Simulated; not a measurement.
# RuGe (triplet): PBE, BLYP, r2SCAN, B97M-V, PBE0, B3LYP over vertical spin and charge gaps, def2-QZVPP

How well do these functionals follow the top wave-function level for RuGe (triplet) over vertical spin and charge gaps?

Method: def2-QZVPP, all electrons in the functionals; program: unnamed code, Gaussian basis.

The runs, in order: PBE, BLYP, r2SCAN, B97M-V, PBE0, B3LYP, at charge 0, triplet; charge 0, singlet; charge 0, quintet; charge 1, doublet; charge 1, quartet.

10 further runs of the same task are left out: 10 set aside as unsound or not needed. Runs told in other sessions of the task aren't counted.

## Step 1: What is computed

The geometry is a PBE0/def2-TZVP stationary point (not a proven minimum). No spin-orbit coupling is included. Elements past krypton take def2 core potentials. The filled d shell of Ge may be among the frozen orbitals whatever the setting's name suggests.

2 atoms, charge 0, spin multiplicity 3.

Atoms are counted from 1 here; the program's logs count them from 0.

Bond lengths: Ru1–Ge2 2.195 Å.

No dispersion term is added; B97M-V holds VV10 nonlocal correlation. B3LYP takes the VWN-RPA correlation.

The geometry shown and the zero of energy belong to the point charge 0, triplet. The yardstick, RCCSD(T), and other wave-function levels (R restricted, U unrestricted, valence and pair active spaces) come from earlier runs.

## Step 2: PBE, charge 0, triplet

File in.yaml:

```yaml
crystal:
  periodic: [false, false, false]
  atoms:
    - {symbol: Ru, position_ang: [0.000000, 0.000000, 0.000000]}
    - {symbol: Ge, position_ang: [0.000000, 0.000000, 2.195000]}
basis:
  gaussian: {orbitals: "def2-QZVPP.json"}
magnetization: {spin_polarized: true, initial_magnetization: 2}
hamiltonian: {xc: {name: PBE}}
output: {orbitals: {seedname: orbitals}}
```

Run with:

```sh
dft run in.yaml --threads 2 --pin off --events-out ev --progress --plain --max-ram 16896MiB --backend cuda --devices 0, --max-vram 18GiB
```

The program printed (excerpt; [...] marks lines left out):

```text
Functional definition: PBE
  name "PBE"
  cite "Perdew, Burke & Ernzerhof, Phys. Rev. Lett. 77, 3865 (1996) doi:10.1103/PhysRevLett.77.3865"
  parent pbe
[...]
892 factors; their error is unknown
[...]
mean field -59092.87364787 eV, -2171.6230519709 hartree, gradient 1.5e-5 eV, S^2 2.086111; 11 other end points of the search recorded, 0 dependent functions left out
reference -59092.87368663 eV, -2171.6230533954 hartree; 25, 23 occupied and 152, 154 virtual orbitals, 892 factors
Total energy: -59092.87368663 eV, -2171.6230533954 hartree
```

It took 8.5 s on 1 × H100 (card shared with other runs) with 2 threads of AMD EPYC 7R13, shared host; peak host memory 0.87 GiB.

From the report: ⟨S²⟩ of the determinant 2.086 (pure triplet: 2.00).

## Step 3: PBE, charge 0, singlet

Edit in.yaml of step 2 so:

```diff
@@ -7,3 +7,3 @@
   gaussian: {orbitals: "def2-QZVPP.json"}
-magnetization: {spin_polarized: true, initial_magnetization: 2}
+magnetization: {spin_polarized: true, initial_magnetization: 0}
 hamiltonian: {xc: {name: PBE}}
```

Same command.

The program printed (excerpt; [...] marks lines left out):

```text
Functional definition: PBE
  name "PBE"
  cite "Perdew, Burke & Ernzerhof, Phys. Rev. Lett. 77, 3865 (1996) doi:10.1103/PhysRevLett.77.3865"
  parent pbe
[...]
892 factors; their error is unknown
[...]
mean field -59092.59282904 eV, -2171.6127320691 hartree, gradient 1.9e-5 eV, S^2 0.966635; 6 other end points of the search recorded, 0 dependent functions left out
reference -59092.59286484 eV, -2171.6127333847 hartree; 24, 24 occupied and 153, 153 virtual orbitals, 892 factors
Total energy: -59092.59286484 eV, -2171.6127333847 hartree
```

It took 11 s on 1 × H100 (card shared with other runs) with 2 threads of AMD EPYC 7R13, shared host; peak host memory 0.88 GiB.

From the report: ⟨S²⟩ of the determinant 0.967 (pure singlet: 0.00). The determinant of PBE (⟨S²⟩ 0.97) is far from a pure spin state, so its energy mixes those of several spin states; that is harmless only where they are near-degenerate.

From charge 0, triplet: +0.281 eV.

## Step 4: PBE, charge 0, quintet

Edit in.yaml of step 3 so:

```diff
@@ -7,3 +7,3 @@
   gaussian: {orbitals: "def2-QZVPP.json"}
-magnetization: {spin_polarized: true, initial_magnetization: 0}
+magnetization: {spin_polarized: true, initial_magnetization: 4}
 hamiltonian: {xc: {name: PBE}}
```

The command is unchanged.

The program printed (excerpt; [...] marks lines left out):

```text
Functional definition: PBE
  name "PBE"
  cite "Perdew, Burke & Ernzerhof, Phys. Rev. Lett. 77, 3865 (1996) doi:10.1103/PhysRevLett.77.3865"
  parent pbe
[...]
892 factors; their error is unknown
[...]
mean field -59091.74827488 eV, -2171.5816952761 hartree, gradient 1.4e-5 eV, S^2 6.028317; 11 other end points of the search recorded, 0 dependent functions left out
reference -59091.74832049 eV, -2171.5816969524 hartree; 26, 22 occupied and 151, 155 virtual orbitals, 892 factors
Total energy: -59091.74832049 eV, -2171.5816969524 hartree
```

Run time: 37 s. Hardware: 1 × H100 (card shared with other runs) with 2 threads of AMD EPYC 7R13, shared host; peak host memory 0.9 GiB.

From the report: ⟨S²⟩ of the determinant 6.028 (pure quintet: 6.00).

From charge 0, triplet: +1.125 eV.

## Step 5: PBE, charge 1, doublet

Edit in.yaml of step 4 so:

```diff
@@ -7,3 +7,4 @@
   gaussian: {orbitals: "def2-QZVPP.json"}
-magnetization: {spin_polarized: true, initial_magnetization: 4}
+total_charge: 1
+magnetization: {spin_polarized: true, initial_magnetization: 1}
 hamiltonian: {xc: {name: PBE}}
```

The command is unchanged.

The program printed (excerpt; [...] marks lines left out):

```text
Functional definition: PBE
  name "PBE"
  cite "Perdew, Burke & Ernzerhof, Phys. Rev. Lett. 77, 3865 (1996) doi:10.1103/PhysRevLett.77.3865"
  parent pbe
[...]
892 factors; their error is unknown
[...]
mean field -59085.53527643 eV, -2171.3533717945 hartree, gradient 2.2e-5 eV, S^2 1.078910; 5 other end points of the search recorded, 0 dependent functions left out
reference -59085.53531130 eV, -2171.3533730758 hartree; 24, 23 occupied and 153, 154 virtual orbitals, 892 factors
Total energy: -59085.53531130 eV, -2171.3533730758 hartree
```

Wall time 6.5 s (1 × H100 (card shared with other runs) with 2 threads of AMD EPYC 7R13, shared host); peak host memory 0.87 GiB.

From the report: ⟨S²⟩ of the determinant 1.079 (pure doublet: 0.75).

From charge 0, triplet: +7.338 eV.

## Step 6: PBE, charge 1, quartet

Edit in.yaml of step 5 so:

```diff
@@ -8,3 +8,3 @@
 total_charge: 1
-magnetization: {spin_polarized: true, initial_magnetization: 1}
+magnetization: {spin_polarized: true, initial_magnetization: 3}
 hamiltonian: {xc: {name: PBE}}
```

The command is unchanged.

The program printed (excerpt; [...] marks lines left out):

```text
Functional definition: PBE
  name "PBE"
  cite "Perdew, Burke & Ernzerhof, Phys. Rev. Lett. 77, 3865 (1996) doi:10.1103/PhysRevLett.77.3865"
  parent pbe
[...]
892 factors; their error is unknown
[...]
mean field -59085.47609337 eV, -2171.3511968572 hartree, gradient 3.5e-6 eV, S^2 3.801549; 13 other end points of the search recorded, 0 dependent functions left out
reference -59085.47613344 eV, -2171.3511983299 hartree; 25, 22 occupied and 152, 155 virtual orbitals, 892 factors
Total energy: -59085.47613344 eV, -2171.3511983299 hartree
```

Wall time 16 s (1 × H100 (card shared with other runs) with 2 threads of AMD EPYC 7R13, shared host); peak host memory 0.87 GiB.

From the report: ⟨S²⟩ of the determinant 3.802 (pure quartet: 3.75).

From charge 0, triplet: +7.398 eV.

## Step 7: BLYP, charge 0, triplet

File in.yaml:

```yaml
crystal:
  periodic: [false, false, false]
  atoms:
    - {symbol: Ru, position_ang: [0.000000, 0.000000, 0.000000]}
    - {symbol: Ge, position_ang: [0.000000, 0.000000, 2.195000]}
basis:
  gaussian: {orbitals: "def2-QZVPP.json"}
magnetization: {spin_polarized: true, initial_magnetization: 2}
hamiltonian: {xc: {name: BLYP}}
```

Same command.

The program printed (excerpt; [...] marks lines left out):

```text
Functional definition: BLYP
  name "BLYP"
  cite "Becke, Phys. Rev. A 38, 3098 (1988) doi:10.1103/PhysRevA.38.3098"
  cite "Lee, Yang & Parr, Phys. Rev. B 37, 785 (1988) doi:10.1103/PhysRevB.37.785"
[...]
892 factors; their error is unknown
[...]
mean field -59101.97075885 eV, -2171.9573646331 hartree, gradient 1.4e-5 eV, S^2 2.062730; 8 other end points of the search recorded, 0 dependent functions left out
reference -59101.97100263 eV, -2171.9573735920 hartree; 25, 23 occupied and 152, 154 virtual orbitals, 892 factors
Total energy: -59101.97100263 eV, -2171.9573735920 hartree
```

Run time: 14 s. Hardware: 1 × H100 (card shared with other runs) with 2 threads of AMD EPYC 7R13, shared host; peak host memory 0.9 GiB.

From the report: ⟨S²⟩ of the determinant 2.063 (pure triplet: 2.00).

## Step 8: BLYP, charge 0, singlet

Edit in.yaml of step 7 so:

```diff
@@ -7,3 +7,3 @@
   gaussian: {orbitals: "def2-QZVPP.json"}
-magnetization: {spin_polarized: true, initial_magnetization: 2}
+magnetization: {spin_polarized: true, initial_magnetization: 0}
 hamiltonian: {xc: {name: BLYP}}
```

The command is unchanged.

The program printed (excerpt; [...] marks lines left out):

```text
Functional definition: BLYP
  name "BLYP"
  cite "Becke, Phys. Rev. A 38, 3098 (1988) doi:10.1103/PhysRevA.38.3098"
  cite "Lee, Yang & Parr, Phys. Rev. B 37, 785 (1988) doi:10.1103/PhysRevB.37.785"
[...]
892 factors; their error is unknown
[...]
mean field -59101.70866356 eV, -2171.9477328088 hartree, gradient 2.0e-6 eV, S^2 0.973522; 0 other end points of the search recorded, 0 dependent functions left out
reference -59101.70890602 eV, -2171.9477417192 hartree; 24, 24 occupied and 153, 153 virtual orbitals, 892 factors
Total energy: -59101.70890602 eV, -2171.9477417192 hartree
```

It took 15 s on 1 × H100 (card shared with other runs) with 2 threads of AMD EPYC 7R13, shared host; peak host memory 0.88 GiB.

From the report: ⟨S²⟩ of the determinant 0.974 (pure singlet: 0.00). The determinant of BLYP (⟨S²⟩ 0.97) is far from a pure spin state, so its energy mixes those of several spin states; that is harmless only where they are near-degenerate.

From charge 0, triplet: +0.262 eV.

## Step 9: BLYP, charge 0, quintet

Edit in.yaml of step 8 so:

```diff
@@ -7,3 +7,3 @@
   gaussian: {orbitals: "def2-QZVPP.json"}
-magnetization: {spin_polarized: true, initial_magnetization: 0}
+magnetization: {spin_polarized: true, initial_magnetization: 4}
 hamiltonian: {xc: {name: BLYP}}
```

Same command.

The program printed (excerpt; [...] marks lines left out):

```text
Functional definition: BLYP
  name "BLYP"
  cite "Becke, Phys. Rev. A 38, 3098 (1988) doi:10.1103/PhysRevA.38.3098"
  cite "Lee, Yang & Parr, Phys. Rev. B 37, 785 (1988) doi:10.1103/PhysRevB.37.785"
[...]
892 factors; their error is unknown
[...]
mean field -59100.70157806 eV, -2171.9107230994 hartree, gradient 3.5e-6 eV, S^2 6.025775; 7 other end points of the search recorded, 0 dependent functions left out
reference -59100.70182977 eV, -2171.9107323494 hartree; 26, 22 occupied and 151, 155 virtual orbitals, 892 factors
Total energy: -59100.70182977 eV, -2171.9107323494 hartree
```

Wall time 40 s (1 × H100 (card shared with other runs) with 2 threads of AMD EPYC 7R13, shared host); peak host memory 0.91 GiB.

From the report: ⟨S²⟩ of the determinant 6.026 (pure quintet: 6.00).

From charge 0, triplet: +1.269 eV.

## Step 10: BLYP, charge 1, doublet

Edit in.yaml of step 9 so:

```diff
@@ -7,3 +7,4 @@
   gaussian: {orbitals: "def2-QZVPP.json"}
-magnetization: {spin_polarized: true, initial_magnetization: 4}
+total_charge: 1
+magnetization: {spin_polarized: true, initial_magnetization: 1}
 hamiltonian: {xc: {name: BLYP}}
```

The command is unchanged.

The program printed (excerpt; [...] marks lines left out):

```text
Functional definition: BLYP
  name "BLYP"
  cite "Becke, Phys. Rev. A 38, 3098 (1988) doi:10.1103/PhysRevA.38.3098"
  cite "Lee, Yang & Parr, Phys. Rev. B 37, 785 (1988) doi:10.1103/PhysRevB.37.785"
[...]
892 factors; their error is unknown
[...]
mean field -59094.74443842 eV, -2171.6918022554 hartree, gradient 5.0e-6 eV, S^2 1.010990; 17 other end points of the search recorded, 0 dependent functions left out
reference -59094.74469450 eV, -2171.6918116663 hartree; 24, 23 occupied and 153, 154 virtual orbitals, 892 factors
Total energy: -59094.74469450 eV, -2171.6918116663 hartree
```

Run time: 9.5 s. Hardware: 1 × H100 (card shared with other runs) with 2 threads of AMD EPYC 7R13, shared host; peak host memory 0.89 GiB.

From the report: ⟨S²⟩ of the determinant 1.011 (pure doublet: 0.75).

From charge 0, triplet: +7.226 eV.

## Step 11: BLYP, charge 1, quartet

Edit in.yaml of step 10 so:

```diff
@@ -8,3 +8,3 @@
 total_charge: 1
-magnetization: {spin_polarized: true, initial_magnetization: 1}
+magnetization: {spin_polarized: true, initial_magnetization: 3}
 hamiltonian: {xc: {name: BLYP}}
```

Launched as before.

The program printed (excerpt; [...] marks lines left out):

```text
Functional definition: BLYP
  name "BLYP"
  cite "Becke, Phys. Rev. A 38, 3098 (1988) doi:10.1103/PhysRevA.38.3098"
  cite "Lee, Yang & Parr, Phys. Rev. B 37, 785 (1988) doi:10.1103/PhysRevB.37.785"
[...]
892 factors; their error is unknown
[...]
mean field -59094.59375667 eV, -2171.6862648034 hartree, gradient 1.3e-5 eV, S^2 3.794188; 14 other end points of the search recorded, 0 dependent functions left out
reference -59094.59401720 eV, -2171.6862743776 hartree; 25, 22 occupied and 152, 155 virtual orbitals, 892 factors
Total energy: -59094.59401720 eV, -2171.6862743776 hartree
```

Wall time 19 s (1 × H100 (card shared with other runs) with 2 threads of AMD EPYC 7R13, shared host); peak host memory 0.88 GiB.

From the report: ⟨S²⟩ of the determinant 3.794 (pure quartet: 3.75).

From charge 0, triplet: +7.377 eV.

## Step 12: r2SCAN, charge 0, triplet

File in.yaml:

```yaml
crystal:
  periodic: [false, false, false]
  atoms:
    - {symbol: Ru, position_ang: [0.000000, 0.000000, 0.000000]}
    - {symbol: Ge, position_ang: [0.000000, 0.000000, 2.195000]}
basis:
  gaussian: {orbitals: "def2-QZVPP.json"}
magnetization: {spin_polarized: true, initial_magnetization: 2}
hamiltonian: {xc: {name: r2SCAN}}
```

The command is unchanged.

The program printed (excerpt; [...] marks lines left out):

```text
Functional definition: r2SCAN
  name "r2SCAN"
  cite "Furness, Kaplan, Ning, Perdew & Sun, J. Phys. Chem. Lett. 11, 8208 (2020) doi:10.1021/acs.jpclett.0c02405"
  cite "Furness, Kaplan, Ning, Perdew & Sun, J. Phys. Chem. Lett. 11, 9248 (2020) doi:10.1021/acs.jpclett.0c03077"
  parent r2scan
[...]
892 factors; their error is unknown
[...]
mean field -59101.11069152 eV, -2171.9257577416 hartree, gradient 6.3e-6 eV, S^2 2.275814; 11 other end points of the search recorded, 0 dependent functions left out
reference -59101.11071207 eV, -2171.9257584968 hartree; 25, 23 occupied and 152, 154 virtual orbitals, 892 factors
Total energy: -59101.11071207 eV, -2171.9257584968 hartree
```

It took 11 s on 1 × H100 (card shared with other runs) with 2 threads of AMD EPYC 7R13, shared host; peak host memory 0.89 GiB.

From the report: ⟨S²⟩ of the determinant 2.276 (pure triplet: 2.00).

## Step 13: r2SCAN, charge 0, singlet

Edit in.yaml of step 12 so:

```diff
@@ -7,3 +7,3 @@
   gaussian: {orbitals: "def2-QZVPP.json"}
-magnetization: {spin_polarized: true, initial_magnetization: 2}
+magnetization: {spin_polarized: true, initial_magnetization: 0}
 hamiltonian: {xc: {name: r2SCAN}}
```

The command is unchanged.

The program printed (excerpt; [...] marks lines left out):

```text
Functional definition: r2SCAN
  name "r2SCAN"
  cite "Furness, Kaplan, Ning, Perdew & Sun, J. Phys. Chem. Lett. 11, 8208 (2020) doi:10.1021/acs.jpclett.0c02405"
  cite "Furness, Kaplan, Ning, Perdew & Sun, J. Phys. Chem. Lett. 11, 9248 (2020) doi:10.1021/acs.jpclett.0c03077"
  parent r2scan
[...]
892 factors; their error is unknown
[...]
mean field -59100.67457713 eV, -2171.9097308335 hartree, gradient 2.7e-6 eV, S^2 0.993697; 8 other end points of the search recorded, 0 dependent functions left out
reference -59100.67459791 eV, -2171.9097315972 hartree; 24, 24 occupied and 153, 153 virtual orbitals, 892 factors
Total energy: -59100.67459791 eV, -2171.9097315972 hartree
```

Run time: 30 s. Hardware: 1 × H100 (card shared with other runs) with 2 threads of AMD EPYC 7R13, shared host; peak host memory 0.92 GiB.

From the report: ⟨S²⟩ of the determinant 0.994 (pure singlet: 0.00). The determinant of r2SCAN (⟨S²⟩ 0.99) is far from a pure spin state, so its energy mixes those of several spin states; that is harmless only where they are near-degenerate.

From charge 0, triplet: +0.436 eV.

## Step 14: r2SCAN, charge 0, quintet

Edit in.yaml of step 13 so:

```diff
@@ -7,3 +7,3 @@
   gaussian: {orbitals: "def2-QZVPP.json"}
-magnetization: {spin_polarized: true, initial_magnetization: 0}
+magnetization: {spin_polarized: true, initial_magnetization: 4}
 hamiltonian: {xc: {name: r2SCAN}}
```

Same command.

The program printed (excerpt; [...] marks lines left out):

```text
Functional definition: r2SCAN
  name "r2SCAN"
  cite "Furness, Kaplan, Ning, Perdew & Sun, J. Phys. Chem. Lett. 11, 8208 (2020) doi:10.1021/acs.jpclett.0c02405"
  cite "Furness, Kaplan, Ning, Perdew & Sun, J. Phys. Chem. Lett. 11, 9248 (2020) doi:10.1021/acs.jpclett.0c03077"
  parent r2scan
[...]
892 factors; their error is unknown
[...]
mean field -59100.27284989 eV, -2171.8949676298 hartree, gradient 1.2e-5 eV, S^2 6.085604; 11 other end points of the search recorded, 0 dependent functions left out
reference -59100.27287194 eV, -2171.8949684400 hartree; 26, 22 occupied and 151, 155 virtual orbitals, 892 factors
Total energy: -59100.27287194 eV, -2171.8949684400 hartree
```

It took 41 s on 1 × H100 (card shared with other runs) with 2 threads of AMD EPYC 7R13, shared host; peak host memory 0.92 GiB.

From the report: ⟨S²⟩ of the determinant 6.086 (pure quintet: 6.00).

From charge 0, triplet: +0.838 eV.

## Step 15: r2SCAN, charge 1, doublet

Edit in.yaml of step 14 so:

```diff
@@ -7,3 +7,4 @@
   gaussian: {orbitals: "def2-QZVPP.json"}
-magnetization: {spin_polarized: true, initial_magnetization: 4}
+total_charge: 1
+magnetization: {spin_polarized: true, initial_magnetization: 1}
 hamiltonian: {xc: {name: r2SCAN}}
```

Launched as before.

The program printed (excerpt; [...] marks lines left out):

```text
Functional definition: r2SCAN
  name "r2SCAN"
  cite "Furness, Kaplan, Ning, Perdew & Sun, J. Phys. Chem. Lett. 11, 8208 (2020) doi:10.1021/acs.jpclett.0c02405"
  cite "Furness, Kaplan, Ning, Perdew & Sun, J. Phys. Chem. Lett. 11, 9248 (2020) doi:10.1021/acs.jpclett.0c03077"
  parent r2scan
[...]
892 factors; their error is unknown
[...]
mean field -59093.76321338 eV, -2171.6557429004 hartree, gradient 2.2e-5 eV, S^2 1.354697; 18 other end points of the search recorded, 0 dependent functions left out
reference -59093.76322864 eV, -2171.6557434610 hartree; 24, 23 occupied and 153, 154 virtual orbitals, 892 factors
Total energy: -59093.76322864 eV, -2171.6557434610 hartree
```

Wall time 7.5 s (1 × H100 (card shared with other runs) with 2 threads of AMD EPYC 7R13, shared host); peak host memory 0.89 GiB.

From the report: ⟨S²⟩ of the determinant 1.355 (pure doublet: 0.75). The determinant of r2SCAN (⟨S²⟩ 1.35) is far from a pure spin state, so its energy mixes those of several spin states; that is harmless only where they are near-degenerate.

From charge 0, triplet: +7.347 eV.

## Step 16: r2SCAN, charge 1, quartet

Edit in.yaml of step 15 so:

```diff
@@ -8,3 +8,3 @@
 total_charge: 1
-magnetization: {spin_polarized: true, initial_magnetization: 1}
+magnetization: {spin_polarized: true, initial_magnetization: 3}
 hamiltonian: {xc: {name: r2SCAN}}
```

The command is unchanged.

The program printed (excerpt; [...] marks lines left out):

```text
Functional definition: r2SCAN
  name "r2SCAN"
  cite "Furness, Kaplan, Ning, Perdew & Sun, J. Phys. Chem. Lett. 11, 8208 (2020) doi:10.1021/acs.jpclett.0c02405"
  cite "Furness, Kaplan, Ning, Perdew & Sun, J. Phys. Chem. Lett. 11, 9248 (2020) doi:10.1021/acs.jpclett.0c03077"
  parent r2scan
[...]
892 factors; their error is unknown
[...]
mean field -59093.87325698 eV, -2171.6597869281 hartree, gradient 9.0e-6 eV, S^2 3.859190; 16 other end points of the search recorded, 0 dependent functions left out
reference -59093.87327407 eV, -2171.6597875561 hartree; 25, 22 occupied and 152, 155 virtual orbitals, 892 factors
Total energy: -59093.87327407 eV, -2171.6597875561 hartree
```

Run time: 18 s. Hardware: 1 × H100 (card shared with other runs) with 2 threads of AMD EPYC 7R13, shared host; peak host memory 0.92 GiB.

From the report: ⟨S²⟩ of the determinant 3.859 (pure quartet: 3.75).

From charge 0, triplet: +7.237 eV.

## Step 17: B97M-V, charge 0, triplet

File in.yaml:

```yaml
crystal:
  periodic: [false, false, false]
  atoms:
    - {symbol: Ru, position_ang: [0.000000, 0.000000, 0.000000]}
    - {symbol: Ge, position_ang: [0.000000, 0.000000, 2.195000]}
basis:
  gaussian: {orbitals: "def2-QZVPP.json"}
magnetization: {spin_polarized: true, initial_magnetization: 2}
hamiltonian: {xc: {name: B97M-V}}
```

The command is unchanged.

The program printed (excerpt; [...] marks lines left out):

```text
Functional definition: B97M-V
  name "B97M-V"
  cite "Mardirossian & Head-Gordon, J. Chem. Phys. 142, 074111 (2015) doi:10.1063/1.4907719"
  cite "Becke, J. Chem. Phys. 107, 8554 (1997) doi:10.1063/1.475007"
  cite "Vydrov & Van Voorhis, J. Chem. Phys. 133, 244103 (2010) doi:10.1063/1.3521275"
  # Of w^i u^j: cxij and so on, Table III.
[...]
  gx(w, u) = cx00 + cx01*u + cx02*u^2 + (cx10 + cx11*u)*w
[...]
  gos(w, u) = cos00 + cos01*u + cos03*u^3 + cos10*w + cos32*w^3*u^2
[...]
      + integral(e_c_pw_mod_opposite_spin*gos(b97_w_opposite, b97_u_opposite)) + vv10(b, c)
892 factors; their error is unknown
[...]
mean field -59089.28008928 eV, -2171.4909911286 hartree, gradient 1.5e-5 eV, S^2 2.246875; 15 other end points of the search recorded, 0 dependent functions left out
reference -59089.28014569 eV, -2171.4909932015 hartree; 25, 23 occupied and 152, 154 virtual orbitals, 892 factors
Total energy: -59089.28014569 eV, -2171.4909932015 hartree
```

It took 22 s on 1 × H100 (card shared with other runs) with 2 threads of AMD EPYC 7R13, shared host; peak host memory 1 GiB.

From the report: ⟨S²⟩ of the determinant 2.247 (pure triplet: 2.00).

[end of part 1 of 2]
